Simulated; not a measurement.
# WS2: energy landscapes, part 2 of 3

Aim: for WS2, map the energy as atom 1 (W) is pushed off its site and compute energies and forces of randomly disturbed cells.

DFT PBEsol, scalar-relativistic, plane waves, PAW. The steps go on from the part before.

**9. Variant: preconditioner local_kerker, mixing.algorithm msr1, mixing.beta 0.3**

File input.yaml:

```yaml
crystal:
  lattice:
    - [3.1457762098, 0.0, 0.0]
    - [-1.5728881049, 2.7243221123, 0.0]
    - [0.0, 0.0, 16.9534209708]
  atoms:
    - { symbol: W, position: [0.2782737648, 0.5565475296, 0.0] }
    - { symbol: S, position: [0.6666666667, 0.3333333333, 0.907576148] }
    - { symbol: S, position: [0.6666666667, 0.3333333333, 0.092423852] }
basis:
  ecutwfc: 420
kpoints:
  mp_grid: { grid: [12, 12, 2] }
hamiltonian:
  xc: pbesol
scf:
  occupations: { method: gaussian, width: 0.05 }
  mixing: { preconditioner: local_kerker, algorithm: msr1, beta: 0.3 }
output:
  forces: true
  eigenvalues: true
  stress: true
```

Run with:

```
dft run input.yaml --threads 1 --pin off --max-ram 2560MiB --backend cpu --events-out ev --progress --plain --runs-dir out
```

Log:

```text
Warning: RAYON_NUM_THREADS=1 ignored (pool sized by the plan → 1); use --threads N
Engine: dft, aarch64-unknown-linux-gnu
Pseudopotentials: kind: paw
Pseudopotential: W, paw, valence charge 14, recommended cutoff 420 eV (normal), W.paw
Pseudopotential: S, paw, valence charge 6, recommended cutoff 420 eV (normal), S.paw
Functional definition: PBEsol
  exchange = pbesol_x
  correlation = pbesol_c
Crystal: 3 atoms, lattice volume = 145.293 Å³
Basis set: ecut = 420 eV, 2841 PW (Γ), exchange–correlation on 48×48×240 points (8 copies of the dense FFT grid, shifted against one another)
Bands: 17, of which v1, the nominal top of the filled ones, is band 13 counted from 1 (12 counted from 0)
Symmetry: 4 space group operations
Space group: Amm2 (ITA 38), of the structure as read, at distance tolerance 5.3e-5 Å
k-points: 86 of 288 (time reversal used)
Non-local potential: W, projectors of the file, l = 0: 3, l = 1: 2, l = 2: 2, l = 3: 1
Non-local potential: S, projectors of the file, l = 0: 2, l = 1: 2, l = 2: 2
PAW form: soft (Blöchl's): semilocal exchange-correlation on the pseudo side does not see the compensation charge
PAW frozen core: W, regenerated for the run's functional, and the local potential with it (the file was generated under x = pbe(κ = 0.804, μ = 0.2195149727645171), c = pbe(β = 0.06672455060314922))
PAW frozen core: S, regenerated for the run's functional, and the local potential with it (the file was generated under x = pbe(κ = 0.804, μ = 0.2195149727645171), c = pbe(β = 0.06672455060314922))
PAW one-centre angular grid: W, 590 points (default); XC on 64 Gauss nodes
PAW one-centre angular grid: S, 110 points (default); XC on 64 Gauss nodes
Initial density: superposition of atomic densities (neutral atoms: chi_scale 0, normalization atom), corrected by the library's trained network
Initial wavefunctions: pseudopotential atomic-orbital guess
Functional: x = pbesol(κ = 0.804, μ = 0.12345679012345678), c = pbesol(β = 0.046)
SCF iter   1: F=—  HF=-12028.158758 eV  |F-HF|=—  |Δ(HF+E_count)|=         —  Δρ=5.61e-3  dr2=1.13e-1  ethr=1.77e-3  ⟨swp⟩=9.4  Hψ=10755  notcnv=0
SCF iter   2: F=—  HF=-12028.146831 eV  |F-HF|=—  |Δ(HF+E_count)|=   1.19e-2  Δρ=3.16e-3  dr2=2.86e-2  ethr=4.33e-4  ⟨swp⟩=1.9  Hψ=2362  notcnv=0
SCF iter   3: F=—  HF=-12028.146058 eV  |F-HF|=—  |Δ(HF+E_count)|=   7.72e-4  Δρ=1.33e-3  dr2=3.34e-3  ethr=1.10e-4  ⟨swp⟩=2.3  Hψ=2174  notcnv=0
SCF iter   4: F=—  HF=-12028.146290 eV  |F-HF|=—  |Δ(HF+E_count)|=   2.31e-4  Δρ=1.93e-4  dr2=2.45e-4  ethr=1.28e-5  ⟨swp⟩=2.6  Hψ=2552  notcnv=0
SCF iter   5: F=—  HF=-12028.146522 eV  |F-HF|=—  |Δ(HF+E_count)|=   2.33e-4  Δρ=1.61e-4  dr2=1.63e-4  ethr=9.43e-7  ⟨swp⟩=2.5  Hψ=2403  notcnv=0
SCF iter   6: F=—  HF=-12028.146541 eV  |F-HF|=—  |Δ(HF+E_count)|=   1.85e-5  Δρ=3.43e-5  dr2=1.01e-5  ethr=6.27e-7  ⟨swp⟩=1.9  Hψ=1708  notcnv=0
SCF iter   7: F=—  HF=-12028.146501 eV  |F-HF|=—  |Δ(HF+E_count)|=   3.98e-5  Δρ=9.48e-6  dr2=2.50e-7  ethr=3.88e-8  ⟨swp⟩=2.2  Hψ=2139  notcnv=0
SCF iter   8: F=-12028.146501 eV  HF=-12028.146501 eV  |F-HF|=7.14e-8  |Δ(HF+E_count)|=   3.41e-7  Δρ=1.34e-6  dr2=9.77e-9  ethr=3.85e-10  ⟨swp⟩=8.3  Hψ=8212  notcnv=0
SCF 1 converged in 8 iterations: F = -12028.146501 eV  dr2 = 9.77e-9
SCF converged after 8 iterations
Free energy (F): -12028.146501 eV
Harris-Foulkes:  -12028.146501 eV  (|F-HF|=7.14e-8)
Internal energy: -12028.146501 eV  (E = F + TS)
E sigma→0 (E₀):  -12028.146501 eV
Fermi energy:    1.176316 eV
--- Per-component energies (eV) ---
  E_band       = -463.984231
  E_kinetic    = 668.829086
  E_local      = -12652.856685  (includes V_loc(G=0)·N_el)
  E_nonlocal   = 60.860159
  E_hartree    = 6006.031603
  E_xc         = -458.972990
  E_vxc        = -415.274054  (∫ρ·V_xc dr)
  E_paw        = -9604.750773  (= ΣΔE_a)
  E_vpaw       = -137.617732  (= ΣTr[D̂ρ^β])
  E_aug_tail   = -0.000055  (compensation charges beyond the density's cutoff)
  E_ewald      = 3952.367463
  E_core_change = 0.345691  (= ΣΔE_core)
  E_smearing   = -0.000000  (= −TS)
  E_closure    = -0.000000  (closes the sum)
  Σ components = -12028.146501   (vs F -12028.146501, Δ=0.00e0)
--- Forces (eV/Å), atoms counted from 1 ---
  atom   1  W      0.00000000     5.62788900     0.00000000
  atom   2  S      0.00000000    -2.81394123    -1.01722752
  atom   3  S      0.00000000    -2.81394123     1.01722752
  max |Σ_I F_I| component: 6.54e-6 eV/Å
--- Stress (GPa, compression-positive) ---
        3.963501       0.000000       0.000000
        0.000000      -1.391268       0.000000
        0.000000       0.000000       3.515291
  P = ⅓ Tr σ = 2.0292 GPa (20.292 kbar)
--- Band table (eV; the first three rows and the last of 86) ---
  k-point 0: bands = ["-73.4455", "-37.8229", "-37.6240", "-37.5212", "-14.5407", "-12.8053", "-6.1473", "-2.6036", "-2.4944", "-1.9870", "-1.8630", "0.1695", "0.5179", "1.7637", "2.6442", "3.0885", "4.9630"]
  k-point 1: bands = ["-73.4455", "-37.8229", "-37.6240", "-37.5212", "-14.5407", "-12.8053", "-6.1473", "-2.6036", "-2.4944", "-1.9870", "-1.8630", "0.1695", "0.5179", "1.7637", "2.6442", "3.0885", "4.9630"]
  k-point 2: bands = ["-73.4442", "-37.8186", "-37.6298", "-37.5460", "-14.4330", "-12.7451", "-6.0249", "-2.8873", "-2.5963", "-1.9428", "-1.8851", "-0.0990", "0.1559", "2.1509", "2.5976", "3.0031", "5.0519"]
  k-point 85: bands = ["-73.4251", "-37.9579", "-37.7470", "-37.6741", "-12.2672", "-12.0947", "-5.5573", "-4.4348", "-4.0310", "-3.3854", "-2.7886", "-1.6730", "-0.0317", "2.8043", "3.1449", "3.3817", "6.7314"]
```

Wall time 13 s (1 thread of Arm Neoverse V2, shared host); peak memory 0.46 GiB.

| run | ending | energy change | pressure (GPa) | gap (eV) | force (eV/Å) | cycles | time |
| --- | --- | --- | --- | --- | --- | --- | --- |
| step 8 | converged | 0 | 2.0 | 1.18 | 5.63 | 7 | 14 s |
| variant | converged | 0.0 meV/atom | 2.0 | 1.18 | 5.63 | 8 | 13 s |

Same state: the changed mixing leaves the energy within 0.5 meV/atom. Cost: 8 SCF cycles against 7.

**10. At x = 0.150 Å**

File input.yaml:

```yaml
crystal:
  lattice:
    - [3.1457762098, 0.0, 0.0]
    - [-1.5728881049, 2.7243221123, 0.0]
    - [0.0, 0.0, 16.9534209708]
  atoms:
    - { symbol: W, position: [0.3608631176, 0.7217262352, 0.0] }
    - { symbol: S, position: [0.6666666667, 0.3333333333, 0.907576148] }
    - { symbol: S, position: [0.6666666667, 0.3333333333, 0.092423852] }
basis:
  ecutwfc: 420
kpoints:
  mp_grid: { grid: [12, 12, 2] }
hamiltonian:
  xc: pbesol
scf:
  occupations: { method: gaussian, width: 0.05 }
output:
  forces: true
  stress: true
  eigenvalues: true
```

Run with:

```
dft run input.yaml --threads 1 --pin off --max-ram 2560MiB --backend cpu --events-out ev --progress --plain --runs-dir out
```

Log (excerpt; [...] marks lines left out):

```text
Warning: RAYON_NUM_THREADS=1 ignored (pool sized by the plan → 1); use --threads N
[...]
[... 4 set-up lines as earlier in the session ...]
[...]
Crystal: 3 atoms, lattice volume = 145.293 Å³
[...]
  atom   3  S      0.00000000     1.69117628     0.31399093
[...]
--- Stress (GPa, compression-positive) ---
       -0.799767       0.000000       0.000000
        0.000000       1.632585       0.000000
        0.000000       0.000000       1.085050
  P = ⅓ Tr σ = 0.6393 GPa (6.393 kbar)
--- Band table (eV; the first three rows and the last of 86) ---
  k-point 0: bands = ["-73.4413", "-37.7818", "-37.5792", "-37.5426", "-14.5079", "-12.8064", "-6.1118", "-2.6040", "-2.2706", "-2.0634", "-1.5545", "-0.4415", "0.2278", "2.5400", "3.0226", "3.8732", "4.1570"]
[...]
```

It took 14 s on 1 thread of Arm Neoverse V2, shared host; peak memory 0.47 GiB.

**11. x = 0.375 Å**

Edit input.yaml of step 10 so:

```diff
@@ -6,3 +6,3 @@
   atoms:
-    - { symbol: W, position: [0.3608631176, 0.7217262352, 0.0] }
+    - { symbol: W, position: [0.402157794, 0.804315588, 0.0] }
     - { symbol: S, position: [0.6666666667, 0.3333333333, 0.907576148] }
```

Run with:

```
dft run input.yaml --threads 1 --pin off --max-ram 2560MiB --backend cpu --events-out ev --progress --plain --runs-dir out
```

Log (excerpt; [...] marks lines left out):

```text
[...]
SCF converged after 7 iterations
Free energy (F): -12027.478298 eV
[...]
E sigma→0 (E₀):  -12027.478295 eV
Entropy (-TS):   -0.000005 eV (-0.002 meV/atom)
Fermi energy:    1.201079 eV
[...]
--- Forces (eV/Å), atoms counted from 1 ---
  atom   1  W      0.00000000    -8.29897355     0.00000000
  atom   2  S     -0.00000000     4.14952629    -2.14253579
  atom   3  S     -0.00000000     4.14952629     2.14253579
[...]
--- Stress (GPa, compression-positive) ---
       -0.786985       0.000000       0.000000
        0.000000       6.436995       0.000000
        0.000000       0.000000       7.403938
  P = ⅓ Tr σ = 4.3513 GPa (43.513 kbar)
--- Band table (eV; the first three rows and the last of 86) ---
  k-point 0: bands = ["-73.3067", "-37.8230", "-37.4982", "-37.3748", "-14.4579", "-12.7742", "-6.0883", "-2.8539", "-2.6478", "-2.0215", "-1.3538", "0.0296", "0.7705", "1.3059", "2.4178", "4.1959", "4.7663"]
[...]
```

It took 14 s on 1 thread of Arm Neoverse V2, shared host; peak memory 0.46 GiB.

**12. Point x = 0.225 Å**

Edit input.yaml of step 11 so:

```diff
@@ -6,3 +6,3 @@
   atoms:
-    - { symbol: W, position: [0.402157794, 0.804315588, 0.0] }
+    - { symbol: W, position: [0.3746280097, 0.7492560194, 0.0] }
     - { symbol: S, position: [0.6666666667, 0.3333333333, 0.907576148] }
```

Run with:

```
dft run input.yaml --threads 1 --pin off --max-ram 2560MiB --backend cpu --events-out ev --progress --plain --runs-dir out
```

Log (excerpt; [...] marks lines left out):

```text
[...]
SCF converged after 7 iterations
Free energy (F): -12028.484818 eV
[...]
E sigma→0 (E₀):  -12028.484818 eV
Fermi energy:    1.319458 eV
[...]
--- Forces (eV/Å), atoms counted from 1 ---
  atom   1  W      0.00000000    -5.07233238     0.00000000
  atom   2  S      0.00000000     2.53617934    -0.72851139
  atom   3  S      0.00000000     2.53617934     0.72851139
[...]
--- Stress (GPa, compression-positive) ---
       -0.919975       0.000000       0.000000
        0.000000       2.865157       0.000000
        0.000000       0.000000       2.517505
  P = ⅓ Tr σ = 1.4876 GPa (14.876 kbar)
--- Band table (eV; the first three rows and the last of 86) ---
  k-point 0: bands = ["-73.4148", "-37.7928", "-37.5659", "-37.5089", "-14.5006", "-12.8011", "-6.1096", "-2.6413", "-2.3506", "-2.1667", "-1.5190", "-0.0512", "0.1827", "2.1228", "2.7450", "4.0009", "4.4698"]
[...]
```

It took 14 s on 1 thread of Arm Neoverse V2, shared host; peak memory 0.47 GiB.

**13. A further run, with the input changed**

Edit input.yaml of step 12 so:

```diff
@@ -2,5 +2,5 @@
   lattice:
-    - [3.1457762098, 0.0, 0.0]
-    - [-1.5728881049, 2.7243221123, 0.0]
-    - [0.0, 0.0, 16.9534209708]
+    - [2.51662097, 0.0, 0.0]
+    - [-1.25831048, 2.17945769, 0.0]
+    - [0.0, 0.0, 13.56273678]
   atoms:
@@ -17,5 +17,6 @@
   occupations: { method: gaussian, width: 0.05 }
+  max_iter: 60
 output:
   forces: true
+  eigenvalues: true
   stress: true
-  eigenvalues: true
```

Run with:

```
dft run input.yaml --threads 1 --pin off --max-ram 2560MiB --backend cpu --events-out ev --progress --plain --runs-dir out
```

Log (excerpt; [...] marks lines left out):

```text
Warning: RAYON_NUM_THREADS=1 ignored (pool sized by the plan → 1); use --threads N
[...]
[... 4 set-up lines as earlier in the session ...]
[...]
Crystal: 3 atoms, lattice volume = 74.390 Å³
[...]
  atom   3  S      0.00000001    10.03395084    32.57108817
[...]
--- Stress (GPa, compression-positive) ---
      134.234457       0.000000       0.000000
        0.000000     191.252742       0.000000
        0.000000       0.000000     175.869520
  P = ⅓ Tr σ = 167.1189 GPa (1671.189 kbar)
--- Band table (eV; the first three rows and the last of 86) ---
  k-point 0: bands = ["-67.8091", "-34.3074", "-31.8401", "-31.1083", "-14.0907", "-9.3453", "-6.1326", "-1.0726", "0.2567", "1.4551", "2.9272", "3.9835", "4.4386", "8.9564", "10.7988", "10.9354", "11.0913"]
[...]
```

Run time: 14 s. Hardware: 1 thread of Arm Neoverse V2, shared host; peak memory 0.39 GiB.

**14. A look at that input**

This run ends as converged. It gives a pressure of 167 GPa and a largest force of 34.1 eV/Å, far from the sound run.

All distances are much too short, so cores begin to overlap. The shortest distance in the input is 1.79 Å, between atoms 1 (W) and 3 (S).

What to do: use the intended lattice or bond lengths.

| run | ending | energy change | pressure (GPa) | gap (eV) | force (eV/Å) | cycles | time |
| --- | --- | --- | --- | --- | --- | --- | --- |
| step 12 | converged | 0 | 1.5 | 1.61 | 5.07 | 7 | 14 s |
| altered | converged | +7.24 eV/atom | 167.1 | 1.31 | 34.08 | 8 | 14 s |

Changing the structure moves the energy by +7.24 eV/atom, and the pressure goes from 1.5 to 167.1 GPa, the gap on the mesh goes from 1.61 to 1.31 eV and the largest force goes from 5.07 to 34.08 eV/Å. Cost: 8 SCF cycles against 7.

**15. At x = 0.075 Å**

Edit input.yaml of step 12 so:

```diff
@@ -6,3 +6,3 @@
   atoms:
-    - { symbol: W, position: [0.3746280097, 0.7492560194, 0.0] }
+    - { symbol: W, position: [0.3470982255, 0.6941964509, 0.0] }
     - { symbol: S, position: [0.6666666667, 0.3333333333, 0.907576148] }
```

Run with:

```
dft run input.yaml --threads 1 --pin off --max-ram 2560MiB --backend cpu --events-out ev --progress --plain --runs-dir out
```

Log (excerpt; [...] marks lines left out):

```text
[...]
SCF converged after 7 iterations
Free energy (F): -12028.991867 eV
[...]
E sigma→0 (E₀):  -12028.991867 eV
Fermi energy:    1.353869 eV
[...]
--- Forces (eV/Å), atoms counted from 1 ---
  atom   1  W      0.00000000    -1.68046197     0.00000000
  atom   2  S      0.00000000     0.84023490    -0.07478959
  atom   3  S      0.00000000     0.84023490     0.07478959
[...]
--- Stress (GPa, compression-positive) ---
       -0.504668       0.000000       0.000000
        0.000000       0.697451       0.000000
        0.000000       0.000000       0.258441
  P = ⅓ Tr σ = 0.1504 GPa (1.504 kbar)
--- Band table (eV; the first three rows and the last of 86) ---
  k-point 0: bands = ["-73.4540", "-37.7746", "-37.5809", "-37.5622", "-14.5097", "-12.8086", "-6.1112", "-2.5460", "-2.3750", "-1.8431", "-1.4758", "-0.8188", "0.2522", "2.9588", "3.3152", "3.7243", "3.7822"]
[...]
```

It took 14 s on 1 thread of Arm Neoverse V2, shared host; peak memory 0.47 GiB.

**16. Results of the scan**

Collected from the runs (energy zero: the undisturbed cell):

| x (Å) | ΔE (meV/cell) | force on the moved atoms (eV/Å) | pressure (GPa) | gap on the mesh (eV) |
| --- | --- | --- | --- | --- |
| -0.450 | 1865.4 | 6.829 | 4.1 | 0.40 |
| -0.300 | 908.1 | 5.628 | 2.0 | 1.18 |
| -0.150 | 240.3 | 3.133 | 0.6 | 1.85 |
| 0.000 | 0.0 | 0.000 | 0.0 | 1.94 |
| 0.075 | 62.8 | -1.681 | 0.2 | 1.91 |
| 0.150 | 252.6 | -3.382 | 0.6 | 1.79 |
| 0.225 | 569.8 | -5.072 | 1.5 | 1.61 |
| 0.300 | 1012.5 | -6.722 | 2.7 | 1.01 |
| 0.375 | 1576.3 | -8.299 | 4.4 | 0.22 |
| 0.450 | 2246.7 | -9.643 | 6.4 | 0.00 |

Where the gap reads zero, the mesh chosen for the insulator is on the coarse side.

**17. Next: random displacements**

All atoms are moved at random with no net shift, in some cells together with a random strain.

**18. At rms move = 0.036 Å**

File input.yaml:

```yaml
crystal:
  lattice:
    - [3.138293219, -0.0365328296, -0.0023839096]
    - [-1.600784968, 2.7968664924, 0.005095117]
    - [-0.0128475199, 0.0242893277, 16.8585488327]
  atoms:
    - { symbol: W, position: [0.3256085785, 0.6563376667, -0.0002687632] }
    - { symbol: S, position: [0.679407773, 0.3356705739, 0.9084261363] }
    - { symbol: S, position: [0.6616503151, 0.3413250927, 0.0918426269] }
basis:
  ecutwfc: 420
kpoints:
  mp_grid: { grid: [12, 12, 2] }
hamiltonian:
  xc: pbesol
scf:
  occupations: { method: gaussian, width: 0.05 }
output:
  forces: true
  stress: true
  eigenvalues: true
  write_density: true
  write_potential: true
  elf: true
  volumetric_format: npy
```

Run with:

```
dft run input.yaml --threads 1 --pin off --max-ram 2560MiB --backend cpu --events-out ev --progress --plain --runs-dir out
```

Log:

```text
Warning: RAYON_NUM_THREADS=1 ignored (pool sized by the plan → 1); use --threads N
[... 7 set-up lines as earlier in the session ...]
Crystal: 3 atoms, lattice volume = 146.988 Å³
Basis set: ecut = 420 eV, 2895 PW (Γ), exchange–correlation on 48×48×240 points (8 copies of the dense FFT grid, shifted against one another)
Bands: 17, of which v1, the nominal top of the filled ones, is band 13 counted from 1 (12 counted from 0)
Symmetry: 1 space group operations
Space group: P1 (ITA 1), of the structure as read, at distance tolerance 5.3e-5 Å
k-points: 148 of 288 (time reversal used)
[... 10 set-up lines as earlier in the session ...]
SCF iter   1: F=—  HF=-12028.990865 eV  |F-HF|=—  |Δ(HF+E_count)|=         —  Δρ=5.66e-3  dr2=1.12e-1  ethr=1.77e-3  ⟨swp⟩=9.5  Hψ=18621  notcnv=0
preconditioner: auto → none  [insulator: Δε(μ)=1.643 eV  Ē_g=8.759 eV  σ=0.050 eV  W_gap=1.00  n_scr=10 (ndim 8)  ℏωp=13.0 eV  f_vac=0.609  D(μ)=0.00/eV (n_scr^D=0)  ε∞_Penn≈3.2]
SCF iter   2: F=—  HF=-12029.036445 eV  |F-HF|=—  |Δ(HF+E_count)|=   4.56e-2  Δρ=8.08e-3  dr2=3.58e-1  ethr=4.31e-4  ⟨swp⟩=3.5  Hψ=6516  notcnv=0  recentre
SCF iter   3: F=—  HF=-12028.977447 eV  |F-HF|=—  |Δ(HF+E_count)|=   5.90e-2  Δρ=1.99e-3  dr2=4.15e-3  ethr=4.31e-4  ⟨swp⟩=3.0  Hψ=4691  notcnv=0
SCF iter   4: F=—  HF=-12028.981388 eV  |F-HF|=—  |Δ(HF+E_count)|=   3.94e-3  Δρ=7.43e-4  dr2=5.63e-3  ethr=1.60e-5  ⟨swp⟩=2.1  Hψ=4922  notcnv=0
SCF iter   5: F=—  HF=-12028.980884 eV  |F-HF|=—  |Δ(HF+E_count)|=   5.05e-4  Δρ=3.34e-4  dr2=5.76e-4  ethr=1.60e-5  ⟨swp⟩=2.0  Hψ=2948  notcnv=0
SCF iter   6: F=—  HF=-12028.980878 eV  |F-HF|=—  |Δ(HF+E_count)|=   6.22e-6  Δρ=1.21e-4  dr2=1.91e-5  ethr=2.21e-6  ⟨swp⟩=2.0  Hψ=2922  notcnv=0
SCF iter   7: F=—  HF=-12028.980859 eV  |F-HF|=—  |Δ(HF+E_count)|=   1.83e-5  Δρ=2.46e-5  dr2=7.74e-7  ethr=7.35e-8  ⟨swp⟩=3.0  Hψ=5405  notcnv=0
SCF iter   8: F=-12028.980859 eV  HF=-12028.980859 eV  |F-HF|=5.10e-9  |Δ(HF+E_count)|=   1.49e-7  Δρ=7.43e-6  dr2=6.31e-8  ethr=3.85e-10  ⟨swp⟩=12.0  Hψ=24986  notcnv=0
SCF 1 converged in 8 iterations: F = -12028.980859 eV  dr2 = 6.31e-8
SCF converged after 8 iterations
Free energy (F): -12028.980859 eV
Harris-Foulkes:  -12028.980859 eV  (|F-HF|=5.10e-9)
Internal energy: -12028.980859 eV  (E = F + TS)
E sigma→0 (E₀):  -12028.980859 eV
Fermi energy:    1.183333 eV
--- Per-component energies (eV) ---
  E_band       = -466.495293
  E_kinetic    = 666.862371
  E_local      = -12427.074132  (includes V_loc(G=0)·N_el)
  E_nonlocal   = 60.358785
  E_hartree    = 5892.757203
  E_xc         = -458.528945
  E_vxc        = -414.717171  (∫ρ·V_xc dr)
  E_paw        = -9604.557491  (= ΣΔE_a)
  E_vpaw       = -137.441728  (= ΣTr[D̂ρ^β])
  E_aug_tail   = -0.000061  (compensation charges beyond the density's cutoff)
  E_ewald      = 3840.855720
  E_core_change = 0.345691  (= ΣΔE_core)
  E_smearing   = -0.000000  (= −TS)
  E_closure    = -0.000000  (closes the sum)
  Σ components = -12028.980859   (vs F -12028.980859, Δ=0.00e0)
--- Forces (eV/Å), atoms counted from 1 ---
  atom   1  W      0.47771323     1.11645830     0.25969540
  atom   2  S     -0.63621339    -0.46681714    -0.42775046
  atom   3  S      0.15850261    -0.64964666     0.16804731
  max |Σ_I F_I| component: 7.75e-6 eV/Å
--- Stress (GPa, compression-positive) ---
        0.662495       0.964715       1.336580
        0.964715      -1.623614      -0.319356
        1.336580      -0.319356       1.000673
  P = ⅓ Tr σ = 0.0132 GPa (0.132 kbar)
--- Band table (eV; the first three rows and the last of 148) ---
  k-point 0: bands = ["-73.5674", "-37.8731", "-37.7227", "-37.6844", "-14.5717", "-12.8142", "-6.1325", "-2.9349", "-2.4582", "-1.7972", "-1.5375", "-1.2050", "0.3102", "2.8108", "3.3741", "3.5041", "3.6271"]
  k-point 1: bands = ["-73.5674", "-37.8731", "-37.7227", "-37.6844", "-14.5717", "-12.8142", "-6.1325", "-2.9349", "-2.4582", "-1.7972", "-1.5375", "-1.2050", "0.3102", "2.8108", "3.3741", "3.5041", "3.6271"]
  k-point 2: bands = ["-73.5663", "-37.8690", "-37.7425", "-37.6926", "-14.4589", "-12.7736", "-6.0014", "-3.1750", "-2.4035", "-2.1460", "-1.7074", "-1.0529", "0.2501", "2.7931", "3.1371", "3.3873", "3.7612"]
  k-point 147: bands = ["-73.5498", "-38.0605", "-37.8078", "-37.7756", "-12.3958", "-12.1384", "-6.3228", "-4.8900", "-4.1940", "-3.1483", "-1.7875", "-1.0229", "-0.5567", "3.0769", "3.6709", "4.2743", "5.3027"]
```

Wall time 36 s (1 thread of Arm Neoverse V2, shared host); peak memory 0.58 GiB.

Density in a lattice plane of the grid's cell (edges 3.14 and 16.86 Å, at 0.336 of the third edge), which holds S.

Values in e/Å³, 12 rows by 6 columns:
```
0.53 0.20 0.44 1.13 0.29 1.06
0.05 0.02 0.04 0.12 0.20 0.14
0.00 0.00 0.00 0.00 0.00 0.00
0.00 0.00 0.00 0.00 0.00 0.00
0.00 0.00 0.00 0.00 0.00 0.00
0.00 0.00 0.00 0.00 0.00 0.00
0.00 0.00 0.00 0.00 0.00 0.00
0.00 0.00 0.00 0.00 0.00 0.00
0.00 0.00 0.00 0.00 0.00 0.00
0.04 0.02 0.05 0.14 0.20 0.13
0.45 0.20 0.52 1.13 0.29 1.08
0.61 1.14 0.59 0.28 0.26 0.30
```
Columns run along the first of these edges and rows up along the second, over one cell in 6 and 12 even steps from the bottom left corner. Atoms in the plane (fractional): S at (0.68, 0.91), S at (0.66, 0.09).

ELF in the same plane.

Ten even steps from ' ' (0.00) to '@' (0.94):
```
++..==%%##%%
##..**##..**
++  ==@@@@@@
..    ++##++
            
            
            
            
            
            
            
            
            
            
            
    ..++##++
==  ++@@@@@@
##..####..##
==..++%%##%%
::==::......
```
Columns run along the first of these edges and rows up along the second, over one cell in 6 and 20 even steps from the bottom left corner. Atoms in the plane (fractional): S at (0.68, 0.91), S at (0.66, 0.09).

Both are smooth fields of the valence electrons: close to the nuclei they are not physical.

Outside the cores ELF peaks at 0.95 beside S, off the lines to its neighbours, 0.8 Å from S; 0.87 on the S–W line, 0.8 Å from S; 0.52 between the atoms, 1.8 Å from W.

(Continued in part 3 of 3.)
